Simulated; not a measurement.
# CaRuO: a trial structure relaxed

The task: take a trial cell of CaRuO to zero force and stress.

Program: an electronic-structure code. Level of theory: DFT PBE, scalar-relativistic, plane waves, PAW. These are calculated values, not measurements.

## (1) The structure to begin with

It takes space group P-6m2 (No. 187, hexagonal). The conventional cell has a = 3.817 Å, b = 3.817 Å, c = 3.930 Å, α = 90.00°, β = 90.00°, γ = 120.00°. Around Ca (site symmetry -6m2) lie 6 O at 2.95 Å and 6 Ru at 2.95 Å. Ru (site symmetry -6m2) has 3 O at 2.20 Å in its first shell of neighbours. O (site symmetry -6m2) has 3 Ru at 2.20 Å and 6 Ca at 2.95 Å in its first shell of neighbours.

As a file:

```cif
data_structure
_symmetry_space_group_name_H-M 'P-6m2'
_symmetry_Int_Tables_number 187
_cell_length_a 3.8173
_cell_length_b 3.8173
_cell_length_c 3.9298
_cell_angle_alpha 90.000
_cell_angle_beta 90.000
_cell_angle_gamma 120.000
_cell_volume 49.59
loop_
_atom_site_label
_atom_site_type_symbol
_atom_site_symmetry_multiplicity
_atom_site_Wyckoff_symbol
_atom_site_fract_x
_atom_site_fract_y
_atom_site_fract_z
_atom_site_occupancy
Ca1 Ca 1 a 0.00000 0.00000 0.00000 1
Ru1 Ru 1 f 0.66667 0.33333 0.50000 1
O1 O 1 d 0.33333 0.66667 0.50000 1
```

Recipe of the guess: species swapped into a database cell of SrSbPt (P-6m2, No. 187), with Ca on the Sr sites, Ru on the Sb sites and O on the Pt sites. The dimensions are guesses.

## (2) A first look at the guess

The input, input.yaml:

```yaml
crystal:
  lattice:
    - [3.81734522, 0.0, 0.0]
    - [-1.90867261, 3.30591793, 0.0]
    - [0.0, 0.0, 3.92982568]
  atoms:
    - { symbol: Ca, position: [0.0, 0.0, 0.0] }
    - { symbol: Ru, position: [0.66666667, 0.33333333, 0.5], spin: 1.0 }
    - { symbol: O, position: [0.33333333, 0.66666667, 0.5] }
basis:
  ecutwfc: 420
kpoints:
  mp_grid: { grid: [6, 6, 4] }
hamiltonian:
  xc: pbe
scf:
  occupations: { method: gaussian, width: 0.1 }
  lower_state_search: "off"
output:
  forces: true
  stress: true
  eigenvalues: true
  populations: true
magnetization:
  spin_polarized: true
```

The run is started by

```console
$ dft run input.yaml --threads 1 --pin off --max-ram 2560MiB --backend cpu --events-out ev --progress --plain --runs-dir out
```

The program printed (excerpt; [...] marks lines left out):

```text
[...]
SCF converged after 20 iterations
Magnetization: 1.5086 μB (16.7543 up, 15.2457 down)
Absolute magnetization: 1.6021 μB (∫|ρ↑−ρ↓|, with the PAW one-centre terms)
Spin contamination: 0.0220 ħ² per cell (⟨S²⟩ above its minimum at these occupations)
Per-site moments (μB) at R_I (Å): [(-0.0005727040652120547, 1.2179761776435294), (1.0667375855766983, 0.9091274315110759), (0.11334443375383385, 0.9091274315110759)]
Free energy (F): -8261.329506 eV
[...]
E sigma→0 (E₀):  -8261.320684 eV
Entropy (-TS):   -0.017645 eV (-5.882 meV/atom)
Fermi energy:    11.951247 eV
[...]
--- Forces (eV/Å), atoms counted from 1 ---
  atom   1  Ca    -0.00000000    -0.00000000    -0.00000000
  atom   2  Ru     0.00000000     0.00000000     0.00000000
  atom   3  O      0.00000000     0.00000000     0.00000000
[...]
--- Stress (GPa, compression-positive) ---
       -4.711363      -0.000000       0.000000
       -0.000000      -4.711363       0.000000
        0.000000       0.000000      -0.778784
  P = ⅓ Tr σ = -3.4005 GPa (-34.005 kbar)
--- Band table (eV; the first three rows and the last of 42) ---
  k-point 0 ↑: bands = ["-60.4964", "-30.7531", "-30.7531", "-30.2448", "-28.6818", "-9.7293", "-9.6717", "-9.6717", "-7.0795", "5.9255", "5.9255", "7.9903", "8.4692", "10.5482", "10.5482", "10.6350", "12.9670", "12.9670", "15.2115", "15.5270", "15.5270"]
[...]
--- Löwdin populations: 3 sites ---
  site symbol       q [e]    m [muB]
     0     Ca      8.4830    -0.0253
     1     Ru     16.1845     1.3803
     2      O      6.8393     0.1564
  spilling = 0.015412 (of n_electrons = 32.000000)
```

Wall time 17 s (1 thread of Intel Xeon at 2.50GHz (Skylake/Cascade Lake), shared host); peak memory 0.36 GiB.

By site:

| atom | moment in the atom's sphere (μB) | Löwdin electrons |
| --- | --- | --- |
| Ca1 | 0.00 | 8.48 |
| Ru2 | 1.07 | 16.18 |
| O3 | 0.11 | 6.84 |

The Löwdin counts miss 0.49 of the 32 electrons, which the atomic orbitals do not span, so they are no charges.

From the probe: pressure -3.4 GPa, largest force 0.00 eV/Å, gap on this mesh none (metal). The coarse relaxation is skipped.

(Continued in part 2 of 2.)
